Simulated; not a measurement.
# Ta3N5: field gradients as cell or settings change, part 3 of 4

Aim: follow the field gradients at the nuclei of Ta3N5 through further changes. The cell is a refined structure from the COD. Its positions were relaxed in an earlier run. Planned: z stretched by -2 %, ions relaxed; z stretched by -1 %, ions relaxed; z stretched by +1 %, ions relaxed; z stretched by +2 %, ions relaxed.

DFT, PBE, plane-wave PAW, default files, scalar-relativistic, frozen cores.

**4. Z stretched by +1 %, ions relaxed**

input.yaml, as its differences from that of step 3:

```diff
@@ -4,3 +4,3 @@
     - [1.9431, 5.1059, 0.0]
-    - [0.0, 0.0, 10.159776]
+    - [0.0, 0.0, 10.365024]
   atoms:
```

Started as:

```sh
dft run input.yaml --threads 4 --pin off --max-ram 8192MiB --backend cpu --events-out ev --progress --plain --runs-dir out
```

Log:

```text
Warning: output.stress: scf.convergence.dr2_threshold = 1e-7 eV (the SCF's general default) is looser than the 1.6e-9 eV advised for a printed stress (1e-10 eV for each atom of the cell: 16). What an SCF threshold leaves in a stress goes as its square root, and in the free energy as the threshold itself, and one threshold admits the most on a small cell: of the crystals measured, under no hybrid functional and no lock of the moments, on runs that ended without the residual-converged pass, on stresses that held no estimate of that error, the worst erred by over 100 MPa in a component at 1e-7 eV an atom and by under 5 at 1e-10. Every solve of this run answers to scf.convergence.dr2_threshold, and the tensor of one is reported: a single SCF on the reported geometry and on this run's grids (its basis.xc_grid and basis.ecutrho_ratio typed), with scf.convergence.dr2_threshold at 1.6e-9 eV or tighter, prints it and tightens no other solve. Else set scf.convergence.dr2_threshold to 1.6e-9 eV or tighter. The threshold is an SCF's pass mark: one that does not reach it within its budget of iterations ends unconverged, or closes short of it on a stop that the run arms, and scf.convergence.dr2_threshold's page says what that costs each kind of run
Warning: RAYON_NUM_THREADS=4 ignored (pool sized by the plan → 4); use --threads N
Ta: output.efg is read without spin–orbit coupling, which moves field gradients at and beside such atoms by some per cent and up to a factor of two; PAW files take it under magnetization.noncollinear and magnetization.spin_orbit
Engine: dft, x86_64-unknown-linux-gnu
Pseudopotentials: kind: paw
Pseudopotential: Ta, paw, valence charge 13, recommended cutoff 420 eV (normal), Ta.paw
Pseudopotential: N, paw, valence charge 5, recommended cutoff 420 eV (normal), N.paw
Functional definition: PBE
  parameter kappa = 0.804
  parameter beta = 0.06672455060314922
  exchange = pbe_x(kappa = kappa, mu = beta*pi^2/3)
  correlation = pbe_c(beta = beta)
Crystal: 16 atoms, lattice volume = 205.668 Å³
Basis set: ecut = 420 eV, 4033 PW (Γ), exchange–correlation on 80×80×144 points (8 copies of the dense FFT grid, shifted against one another)
Bands: 80, of which v1, the nominal top of the filled ones, is band 64 counted from 1 (63 counted from 0)
Symmetry: 8 space group operations
Space group: Cmcm (ITA 63), of the structure as read, at distance tolerance 5.9e-5 Å
k-points: 42 of 192
Non-local potential: Ta, projectors of the file, l = 0: 3, l = 1: 2, l = 2: 2, l = 3: 1
Non-local potential: N, projectors of the file, l = 0: 2, l = 1: 2, l = 2: 1
PAW form: soft (Blöchl's): semilocal exchange-correlation on the pseudo side does not see the compensation charge
PAW one-centre angular grid: Ta, 590 points (default); XC on 64 Gauss nodes
PAW one-centre angular grid: N, 110 points (default); XC on 64 Gauss nodes
Initial density: superposition of atomic densities (neutral atoms: chi_scale 0, normalization atom), corrected by the library's trained network
Initial wavefunctions: pseudopotential atomic-orbital guess
Functional: x = pbe(κ = 0.804, μ = 0.2195149727645171), c = pbe(β = 0.06672455060314922)
SCF iter   1: F=—  HF=-63450.230600 eV  |F-HF|=—  |Δ(HF+E_count)|=         —  Δρ=7.21e-3  dr2=8.83e-2  ethr=1.77e-3  ⟨swp⟩=7.1  Hψ=12678  notcnv=0  defer=102
preconditioner: auto → Resta (q_TF=auto, 2.521 Å⁻¹)  ε∞=7.2  [insulator: Δε(μ)=1.272 eV  Ē_g=9.301 eV  σ=0.020 eV  W_gap=1.00  n_scr=56 (ndim 8)  ℏωp=23.2 eV  f_vac=0.061  D(μ)=0.00/eV (n_scr^D=0)  ε∞_Penn≈7.2]
SCF iter   2: F=—  HF=-63450.215117 eV  |F-HF|=—  |Δ(HF+E_count)|=   1.55e-2  Δρ=3.47e-3  dr2=1.11e-2  ethr=6.90e-5  ⟨swp⟩=2.2  Hψ=5526  notcnv=0  defer=401
SCF iter   3: F=—  HF=-63450.215268 eV  |F-HF|=—  |Δ(HF+E_count)|=   1.51e-4  Δρ=1.59e-3  dr2=3.08e-3  ethr=8.65e-6  ⟨swp⟩=2.1  Hψ=4304  notcnv=0  defer=401
SCF iter   4: F=—  HF=-63450.215405 eV  |F-HF|=—  |Δ(HF+E_count)|=   1.37e-4  Δρ=2.46e-4  dr2=1.12e-4  ethr=2.41e-6  ⟨swp⟩=2.0  Hψ=4592  notcnv=0  defer=401
SCF iter   5: F=—  HF=-63450.215442 eV  |F-HF|=—  |Δ(HF+E_count)|=   3.68e-5  Δρ=1.25e-4  dr2=4.66e-5  ethr=8.79e-8  ⟨swp⟩=2.0  Hψ=4639  notcnv=0  defer=401
SCF iter   6: F=-63450.215448 eV  HF=-63450.215447 eV  |F-HF|=5.52e-7  |Δ(HF+E_count)|=   5.06e-6  Δρ=4.42e-5  dr2=4.82e-6  ethr=7.81e-9  ⟨swp⟩=3.0  Hψ=12445  notcnv=0
SCF 1 converged in 6 iterations: F = -63450.215448 eV  dr2 = 4.82e-6
relax step   1: F+E_penalty+E_count = -63450.21544791 eV  Δ(F+E_penalty+E_count) = +0.000e0 eV  max|allowed force component| = 1.239e-1 eV/Å  Δτ_max = 0.0000 Å  (6 SCF iters, dr2 threshold 1.00e-5 eV, accepted)
Initial density: handed on by an earlier stage of this run
Initial wavefunctions: those handed on with the density
iter 1 solved again at ethr=2.55e-6 eV; its pass at ethr=3.10e-3 eV (dr2=3.26e-3 eV) is discarded
SCF iter   1: F=—  HF=-63450.221228 eV  |F-HF|=—  |Δ(HF+E_count)|=         —  Δρ=1.45e-3  dr2=3.22e-3  ethr=2.55e-6  ⟨swp⟩=2.0  Hψ=9660  notcnv=0  defer=401
preconditioner: auto → Resta (q_TF=auto, 2.521 Å⁻¹)  ε∞=7.2  [insulator: Δε(μ)=1.208 eV  Ē_g=9.264 eV  σ=0.020 eV  W_gap=1.00  n_scr=56 (ndim 8)  ℏωp=23.2 eV  f_vac=0.062  D(μ)=0.00/eV (n_scr^D=0)  ε∞_Penn≈7.2]
SCF iter   2: F=—  HF=-63450.220586 eV  |F-HF|=—  |Δ(HF+E_count)|=   6.42e-4  Δρ=7.02e-4  dr2=7.65e-4  ethr=2.52e-6  ⟨swp⟩=2.0  Hψ=4345  notcnv=0  defer=401
SCF iter   3: F=—  HF=-63450.220322 eV  |F-HF|=—  |Δ(HF+E_count)|=   2.65e-4  Δρ=3.03e-4  dr2=1.65e-4  ethr=5.98e-7  ⟨swp⟩=2.0  Hψ=4115  notcnv=0  defer=401
SCF iter   4: F=—  HF=-63450.220291 eV  |F-HF|=—  |Δ(HF+E_count)|=   3.07e-5  Δρ=5.51e-5  dr2=7.06e-6  ethr=1.29e-7  ⟨swp⟩=2.0  Hψ=4584  notcnv=0  defer=401
SCF iter   5: F=—  HF=-63450.220292 eV  |F-HF|=—  |Δ(HF+E_count)|=   1.16e-6  Δρ=2.32e-5  dr2=1.45e-6  ethr=7.49e-10  ⟨swp⟩=5.0  Hψ=12789  notcnv=0
SCF iter   6: F=-63450.220292 eV  HF=-63450.220292 eV  |F-HF|=3.29e-8  |Δ(HF+E_count)|=   4.24e-8  Δρ=1.11e-5  dr2=3.43e-7  ethr=7.49e-10  ⟨swp⟩=4.6  Hψ=10476  notcnv=0
SCF 2 converged in 6 iterations: F = -63450.220292 eV  dr2 = 3.43e-7
relax step   2: F+E_penalty+E_count = -63450.22029239 eV  Δ(F+E_penalty+E_count) = -4.844e-3 eV  max|allowed force component| = 3.601e-2 eV/Å  Δτ_max = 0.0104 Å  (6 SCF iters, dr2 threshold 9.59e-7 eV, accepted)
SCF iter   1: F=—  HF=-63450.220784 eV  |F-HF|=—  |Δ(HF+E_count)|=         —  Δρ=3.82e-4  dr2=1.52e-4  ethr=1.89e-6  ⟨swp⟩=2.0  Hψ=6138  notcnv=0  defer=404
preconditioner: auto → Resta (q_TF=auto, 2.521 Å⁻¹)  ε∞=7.3  [insulator: Δε(μ)=1.198 eV  Ē_g=9.260 eV  σ=0.020 eV  W_gap=1.00  n_scr=56 (ndim 8)  ℏωp=23.2 eV  f_vac=0.062  D(μ)=0.00/eV (n_scr^D=0)  ε∞_Penn≈7.3]
SCF iter   2: F=—  HF=-63450.220772 eV  |F-HF|=—  |Δ(HF+E_count)|=   1.25e-5  Δρ=2.08e-4  dr2=4.55e-5  ethr=1.18e-7  ⟨swp⟩=1.1  Hψ=3869  notcnv=0  defer=404
SCF iter   3: F=—  HF=-63450.220654 eV  |F-HF|=—  |Δ(HF+E_count)|=   1.18e-4  Δρ=8.23e-5  dr2=1.48e-5  ethr=3.56e-8  ⟨swp⟩=2.0  Hψ=4452  notcnv=0  defer=404
SCF iter   4: F=—  HF=-63450.220651 eV  |F-HF|=—  |Δ(HF+E_count)|=   2.41e-6  Δρ=1.47e-5  dr2=3.25e-7  ethr=1.15e-8  ⟨swp⟩=2.0  Hψ=4418  notcnv=0  defer=404
SCF iter   5: F=-63450.220652 eV  HF=-63450.220652 eV  |F-HF|=6.02e-9  |Δ(HF+E_count)|=   1.17e-7  Δρ=3.07e-6  dr2=2.37e-8  ethr=7.81e-11  ⟨swp⟩=5.0  Hψ=11944  notcnv=0
SCF 3 converged in 5 iterations: F = -63450.220652 eV  dr2 = 2.37e-8
relax step   3: F+E_penalty+E_count = -63450.22065162 eV  Δ(F+E_penalty+E_count) = -3.592e-4 eV  max|allowed force component| = 2.419e-2 eV/Å  Δτ_max = 0.0031 Å  (5 SCF iters, accepted)
SCF iter   1: F=—  HF=-63450.220878 eV  |F-HF|=—  |Δ(HF+E_count)|=         —  Δρ=3.95e-4  dr2=1.93e-4  ethr=6.30e-7  ⟨swp⟩=3.2  Hψ=8580  notcnv=0  defer=404
preconditioner: auto → Resta (q_TF=auto, 2.521 Å⁻¹)  ε∞=7.3  [insulator: Δε(μ)=1.199 eV  Ē_g=9.261 eV  σ=0.020 eV  W_gap=1.00  n_scr=56 (ndim 8)  ℏωp=23.2 eV  f_vac=0.062  D(μ)=0.00/eV (n_scr^D=0)  ε∞_Penn≈7.3]
SCF iter   2: F=—  HF=-63450.220841 eV  |F-HF|=—  |Δ(HF+E_count)|=   3.73e-5  Δρ=1.88e-4  dr2=3.84e-5  ethr=1.51e-7  ⟨swp⟩=2.0  Hψ=4675  notcnv=0  defer=404
SCF iter   3: F=—  HF=-63450.220725 eV  |F-HF|=—  |Δ(HF+E_count)|=   1.16e-4  Δρ=7.04e-5  dr2=7.44e-6  ethr=3.00e-8  ⟨swp⟩=2.0  Hψ=4473  notcnv=0  defer=404
SCF iter   4: F=—  HF=-63450.220725 eV  |F-HF|=—  |Δ(HF+E_count)|=   7.24e-7  Δρ=1.50e-5  dr2=4.42e-7  ethr=5.81e-9  ⟨swp⟩=2.0  Hψ=4467  notcnv=0  defer=404
SCF iter   5: F=-63450.220725 eV  HF=-63450.220725 eV  |F-HF|=2.66e-8  |Δ(HF+E_count)|=   1.74e-7  Δρ=5.24e-6  dr2=7.41e-8  ethr=7.81e-11  ⟨swp⟩=5.0  Hψ=12140  notcnv=0
SCF 4 converged in 5 iterations: F = -63450.220725 eV  dr2 = 7.41e-8
relax step   4: F+E_penalty+E_count = -63450.22072473 eV  Δ(F+E_penalty+E_count) = -7.311e-5 eV  max|allowed force component| = 2.245e-2 eV/Å  Δτ_max = 0.0028 Å  (5 SCF iters, accepted)
SCF iter   1: F=—  HF=-63450.220888 eV  |F-HF|=—  |Δ(HF+E_count)|=         —  Δρ=1.46e-4  dr2=3.51e-5  ethr=2.64e-7  ⟨swp⟩=2.0  Hψ=5869  notcnv=0  defer=404
preconditioner: auto → Resta (q_TF=auto, 2.521 Å⁻¹)  ε∞=7.3  [insulator: Δε(μ)=1.201 eV  Ē_g=9.261 eV  σ=0.020 eV  W_gap=1.00  n_scr=56 (ndim 8)  ℏωp=23.2 eV  f_vac=0.062  D(μ)=0.00/eV (n_scr^D=0)  ε∞_Penn≈7.3]
SCF iter   2: F=—  HF=-63450.220767 eV  |F-HF|=—  |Δ(HF+E_count)|=   1.21e-4  Δρ=6.82e-5  dr2=7.79e-6  ethr=2.74e-8  ⟨swp⟩=2.1  Hψ=4698  notcnv=0  defer=404
SCF iter   3: F=—  HF=-63450.220765 eV  |F-HF|=—  |Δ(HF+E_count)|=   1.98e-6  Δρ=2.94e-5  dr2=1.51e-6  ethr=6.08e-9  ⟨swp⟩=2.0  Hψ=4409  notcnv=0  defer=404
SCF iter   4: F=-63450.220765 eV  HF=-63450.220765 eV  |F-HF|=5.17e-9  |Δ(HF+E_count)|=   2.65e-7  Δρ=6.97e-6  dr2=9.23e-8  ethr=7.81e-11  ⟨swp⟩=3.7  Hψ=13823  notcnv=0
SCF 5 converged in 4 iterations: F = -63450.220765 eV  dr2 = 9.23e-8
relax step   5: F+E_penalty+E_count = -63450.22076515 eV  Δ(F+E_penalty+E_count) = -4.042e-5 eV  max|allowed force component| = 3.352e-3 eV/Å  Δτ_max = 0.0009 Å  (4 SCF iters, accepted)
NSCF: frozen V_eff on 42 k-points
the band table was solved once a step of the walk had ended and its energy, with any forces and stress, was formed, with the checks that follow a solve (16474 applications of the Hamiltonian). They found nothing against the state; the energy, forces and stress were not computed again (output.eigenvalues in the input reference)
SCF converged after 4 iterations
Free energy (F): -63450.220765 eV
Harris-Foulkes:  -63450.220765 eV  (|F-HF|=5.17e-9)
Internal energy: -63450.220765 eV  (E = F + TS)
E sigma→0 (E₀):  -63450.220765 eV
Fermi energy:    12.434190 eV
--- Per-component energies (eV) ---
  E_band       = -1010.394713
  E_kinetic    = 3492.873673
  E_local      = -7490.499842  (includes V_loc(G=0)·N_el)
  E_nonlocal   = 542.978063
  E_hartree    = 2649.477784
  E_xc         = -1910.118025
  E_vxc        = -1985.487823  (∫ρ·V_xc dr)
  E_paw        = -51652.439912  (= ΣΔE_a)
  E_vpaw       = -869.212892  (= ΣTr[D̂ρ^β])
  E_aug_tail   = 0.001812  (compensation charges beyond the density's cutoff)
  E_ewald      = -9082.494319
  E_smearing   = -0.000000  (= −TS)
  E_closure    = 0.000000  (closes the sum)
  Σ components = -63450.220765   (vs F -63450.220765, Δ=0.00e0)
--- Forces (eV/Å), atoms counted from 1 ---
  atom   1  Ta    -0.00000000     0.00030224     0.00000000
  atom   2  Ta     0.00000000    -0.00030224    -0.00000000
  atom   3  Ta     0.00000000     0.00283622     0.00073638
  atom   4  Ta    -0.00000000    -0.00283622     0.00073638
  atom   5  Ta    -0.00000000    -0.00283622    -0.00073638
  atom   6  Ta     0.00000000     0.00283622    -0.00073638
  atom   7  N     -0.00000000    -0.00197326     0.00000000
  atom   8  N      0.00000000     0.00197326    -0.00000000
  atom   9  N     -0.00000000     0.00335249     0.00276009
  atom  10  N      0.00000000    -0.00335249     0.00276009
  atom  11  N      0.00000000    -0.00335249    -0.00276009
  atom  12  N     -0.00000000     0.00335249    -0.00276009
  atom  13  N     -0.00000000    -0.00149470     0.00152523
  atom  14  N      0.00000000     0.00149470     0.00152523
  atom  15  N      0.00000000     0.00149470    -0.00152523
  atom  16  N     -0.00000000    -0.00149470    -0.00152523
  max |Σ_I F_I| component: 2.60e-17 eV/Å
--- Stress (GPa, compression-positive) ---
        3.086798      -0.000000       0.000000
       -0.000000       4.151769       0.000000
        0.000000       0.000000       0.892524
  P = ⅓ Tr σ = 2.7104 GPa (27.104 kbar)
--- PAW observables at the nuclei: V_zz in 10²¹ V/m², potentials from the cell's mean, atoms counted from 1 ---
  atom   1  Ta V_zz =    -8.967534   η = 0.3030   by run symmetry: allowed   C_q = -687.3638 MHz
            electrostatic potential = -14490.897399 V   contact ρ = none
  atom   2  Ta V_zz =    -8.967534   η = 0.3030   by run symmetry: allowed   C_q = -687.3638 MHz
            electrostatic potential = -14490.897399 V   contact ρ = none
  atom   3  Ta V_zz =   +10.888405   η = 0.6448   by run symmetry: allowed   C_q = +834.5991 MHz
            electrostatic potential = -14491.211456 V   contact ρ = none
  atom   4  Ta V_zz =   +10.888405   η = 0.6448   by run symmetry: allowed   C_q = +834.5991 MHz
            electrostatic potential = -14491.211456 V   contact ρ = none
  atom   5  Ta V_zz =   +10.888405   η = 0.6448   by run symmetry: allowed   C_q = +834.5991 MHz
            electrostatic potential = -14491.211456 V   contact ρ = none
  atom   6  Ta V_zz =   +10.888405   η = 0.6448   by run symmetry: allowed   C_q = +834.5991 MHz
            electrostatic potential = -14491.211456 V   contact ρ = none
  atom   7  N  V_zz =    +0.918246   η = 0.1738   by run symmetry: allowed   C_q = +0.4538 MHz
            electrostatic potential = -521.734196 V   contact ρ = none
  atom   8  N  V_zz =    +0.918246   η = 0.1738   by run symmetry: allowed   C_q = +0.4538 MHz
            electrostatic potential = -521.734196 V   contact ρ = none
  atom   9  N  V_zz =    -2.500628   η = 0.6749   by run symmetry: allowed   C_q = -1.2359 MHz
            electrostatic potential = -522.186719 V   contact ρ = none
  atom  10  N  V_zz =    -2.500628   η = 0.6749   by run symmetry: allowed   C_q = -1.2359 MHz
            electrostatic potential = -522.186719 V   contact ρ = none
  atom  11  N  V_zz =    -2.500628   η = 0.6749   by run symmetry: allowed   C_q = -1.2359 MHz
            electrostatic potential = -522.186719 V   contact ρ = none
  atom  12  N  V_zz =    -2.500628   η = 0.6749   by run symmetry: allowed   C_q = -1.2359 MHz
            electrostatic potential = -522.186719 V   contact ρ = none
  atom  13  N  V_zz =    +0.664633   η = 0.0060   by run symmetry: allowed   C_q = +0.3285 MHz
            electrostatic potential = -521.945121 V   contact ρ = none
  atom  14  N  V_zz =    +0.664633   η = 0.0060   by run symmetry: allowed   C_q = +0.3285 MHz
            electrostatic potential = -521.945121 V   contact ρ = none
  atom  15  N  V_zz =    +0.664633   η = 0.0060   by run symmetry: allowed   C_q = +0.3285 MHz
            electrostatic potential = -521.945121 V   contact ρ = none
  atom  16  N  V_zz =    +0.664633   η = 0.0060   by run symmetry: allowed   C_q = +0.3285 MHz
            electrostatic potential = -521.945121 V   contact ρ = none
--- Band table (eV; the first three rows and the last of 42) ---
  k-point 0: bands = ["-56.3241", "-56.3236", "-56.1273", "-56.1269", "-56.1029", "-56.1027", "-23.0193", "-23.0026", "-22.9746", "-22.8641", "-22.8596", "-22.8553", "-22.8534", "-22.8156", "-22.6754", "-22.6713", "-22.6510", "-22.6452", "-22.6428", "-22.6297", "-22.6204", "-22.5903", "-22.5313", "-22.5153", "-3.6463", "-2.8123", "-2.5964", "-1.9741", "-1.8301", "-1.7396", "-1.3133", "-1.2102", "-1.0033", "-0.9897", "6.1183", "6.4742", "6.7726", "6.9698", "7.0338", "7.2409", "7.2492", "7.3628", "7.5062", "7.5597", "7.6402", "7.6945", "7.9848", "8.0066", "8.3978", "8.6136", "8.9008", "8.9044", "9.2674", "9.5017", "10.1144", "10.1221", "10.4338", "10.6804", "10.8689", "10.8993", "10.9885", "11.3087", "11.4997", "11.7308", "13.2563", "13.5769", "13.9800", "14.2926", "14.5976", "14.7445", "14.9046", "15.2725", "15.5520", "15.6661", "15.7459", "15.8573", "16.2339", "17.1639", "17.2439", "17.5161"]
  k-point 1: bands = ["-56.3239", "-56.3237", "-56.1272", "-56.1270", "-56.1029", "-56.1028", "-23.0148", "-23.0067", "-22.9590", "-22.9137", "-22.8615", "-22.8562", "-22.8229", "-22.8149", "-22.6668", "-22.6570", "-22.6570", "-22.6482", "-22.6359", "-22.6262", "-22.6220", "-22.6034", "-22.5291", "-22.5217", "-3.5177", "-3.1722", "-2.3161", "-2.0963", "-1.7441", "-1.7101", "-1.2768", "-1.1381", "-1.1264", "-1.0144", "6.2969", "6.4805", "6.6410", "6.8089", "7.0125", "7.0686", "7.1253", "7.2761", "7.5251", "7.7242", "7.7867", "7.8867", "7.9599", "7.9994", "8.3429", "8.5931", "8.7728", "8.8193", "9.5593", "9.9695", "10.1192", "10.2094", "10.5039", "10.5293", "10.7345", "10.9924", "11.1462", "11.1863", "11.2470", "11.3714", "13.3577", "13.5139", "14.1721", "14.3628", "14.5031", "14.5134", "15.0597", "15.2845", "15.3597", "15.4583", "15.7591", "15.8333", "16.6475", "17.0990", "17.4123", "17.4780"]
  k-point 2: bands = ["-56.3239", "-56.3234", "-56.1266", "-56.1263", "-56.1034", "-56.1031", "-23.0185", "-23.0052", "-22.9669", "-22.8791", "-22.8630", "-22.8630", "-22.8608", "-22.8157", "-22.6892", "-22.6797", "-22.6589", "-22.6490", "-22.6417", "-22.6276", "-22.6142", "-22.5887", "-22.5307", "-22.5184", "-3.5107", "-2.6762", "-2.4686", "-1.8752", "-1.7473", "-1.6842", "-1.2749", "-1.2078", "-0.9858", "-0.9679", "6.0097", "6.3854", "6.6740", "6.8137", "7.0121", "7.0327", "7.1397", "7.3973", "7.4432", "7.5773", "7.5797", "7.6901", "7.8832", "7.9805", "8.1447", "8.3879", "8.9183", "9.2570", "9.2947", "9.7516", "10.1829", "10.2409", "10.5020", "10.5144", "10.7017", "10.8756", "11.0657", "11.1132", "11.2915", "11.6321", "13.7817", "13.8658", "13.8858", "14.4556", "14.6409", "14.8293", "15.0965", "15.2311", "15.5767", "15.5834", "15.7363", "15.9041", "15.9385", "16.5566", "16.8079", "16.8227"]
  k-point 41: bands = ["-56.3239", "-56.3237", "-56.1189", "-56.1188", "-56.1112", "-56.1110", "-23.0271", "-22.9947", "-22.8866", "-22.8818", "-22.8652", "-22.8576", "-22.8416", "-22.8151", "-22.7253", "-22.7038", "-22.6921", "-22.6796", "-22.5997", "-22.5951", "-22.5805", "-22.5652", "-22.5605", "-22.5507", "-3.0681", "-2.8461", "-2.3980", "-2.2071", "-1.9211", "-1.7737", "-1.5486", "-1.4531", "-1.0312", "-0.9845", "6.1806", "6.4012", "6.5564", "6.6312", "6.8183", "7.0230", "7.1541", "7.1683", "7.6315", "7.7601", "7.7621", "7.9481", "8.2009", "8.2220", "8.9925", "9.0659", "9.3528", "9.4757", "9.7118", "9.7496", "9.7742", "9.7859", "10.1471", "10.2723", "10.4048", "10.5337", "10.6003", "10.6455", "11.1288", "11.2993", "13.2250", "13.5440", "14.3405", "14.6373", "14.7565", "14.7897", "15.0501", "15.4593", "15.7192", "15.7345", "15.8501", "16.1496", "16.2130", "16.5125", "17.1099", "17.3808"]
--- Relaxed structure (5 steps of the walk, 5 accepted, 0 SCFs on fresh bases) ---
  F+E_penalty+E_count = -63450.22076515 eV   max|allowed force component| = 3.352e-3 eV/Å
  atoms:
    - { symbol: Ta, position: [0.8021617738470743, 0.19783822615292562, 0.75] }
    - { symbol: Ta, position: [0.19783822615292562, 0.8021617738470743, 0.25] }
    - { symbol: Ta, position: [0.866152343343104, 0.13384765665689585, 0.059311248913445205] }
    - { symbol: Ta, position: [0.13384765665689585, 0.866152343343104, 0.5593112489134451] }
    - { symbol: Ta, position: [0.13384765665689585, 0.866152343343104, 0.9406887510865547] }
    - { symbol: Ta, position: [0.866152343343104, 0.13384765665689585, 0.4406887510865549] }
    - { symbol: N, position: [0.23585294391534373, 0.7641470560846562, 0.75] }
    - { symbol: N, position: [0.7641470560846562, 0.23585294391534373, 0.25] }
    - { symbol: N, position: [0.9529631907894462, 0.04703680921055359, 0.6194334698505872] }
    - { symbol: N, position: [0.04703680921055359, 0.9529631907894462, 0.11943346985058731] }
    - { symbol: N, position: [0.04703680921055359, 0.9529631907894462, 0.3805665301494127] }
    - { symbol: N, position: [0.9529631907894462, 0.04703680921055359, 0.8805665301494128] }
    - { symbol: N, position: [0.6911015390038475, 0.3088984609961524, 0.5739680623173624] }
    - { symbol: N, position: [0.3088984609961524, 0.6911015390038475, 0.07396806231736253] }
    - { symbol: N, position: [0.3088984609961524, 0.6911015390038475, 0.42603193768263753] }
    - { symbol: N, position: [0.6911015390038475, 0.3088984609961524, 0.9260319376826374] }
--- Löwdin populations: 16 sites ---
  site symbol       q [e]
     0     Ta     11.5769
     1     Ta     11.5769
     2     Ta     11.6075
     3     Ta     11.6075
     4     Ta     11.6075
     5     Ta     11.6075
     6      N      5.8355
     7      N      5.8355
     8      N      5.7332
     9      N      5.7332
    10      N      5.7332
    11      N      5.7332
    12      N      5.8160
    13      N      5.8160
    14      N      5.8160
    15      N      5.8160
  spilling = 0.004285 (of n_electrons = 128.000000)
```

It took 29 s on 4 threads of Intel Xeon 6975P-C (Granite Rapids), shared host; peak memory 1.1 GiB.

The steps of the relaxation:

| step | energy change (eV) | largest force component (eV/Å) |
| --- | --- | --- |
| 1 | 0.0000 | 0.124 |
| 2 | -0.0048 | 0.036 |
| 3 | -0.0052 | 0.024 |
| 4 | -0.0053 | 0.022 |
| 5 | -0.0053 | 0.003 |

Atom 16 and its like (N) moved farthest, 0.009 Å; the mean move was 0.006 Å.

State: gap on the mesh 1.20 eV, largest force 0.004 eV/Å, pressure 2.7 GPa.

What changed since step 2 (V_zz in 10²¹ V/m²):

| site | atoms | V_zz, step 2 | V_zz, step 4 | η, step 2 | η, step 4 |
| --- | --- | --- | --- | --- | --- |
| Ta1 | 1, 2 | -9.79 | -8.97 | 0.27 | 0.30 |
| Ta3 | 3, 4, 5, … | 8.01 | 10.89 | 0.40 | 0.64 |
| N7 | 7, 8 | 0.65 | 0.92 | 0.25 | 0.17 |
| N9 | 9, 10, 11, … | -2.35 | -2.50 | 0.94 | 0.67 |
| N13 | 13, 14, 15, … | 0.73 | 0.66 | 0.14 | 0.01 |

The sizes of the gradients above 0.15 moved by 9 % in the median, 40 % at the site that moves most (small gradients counted from 0.15; N7, 0.65 to 0.92). With rigid cores the core electrons don't respond to the crystal's field.

[end of part 3 of 4]
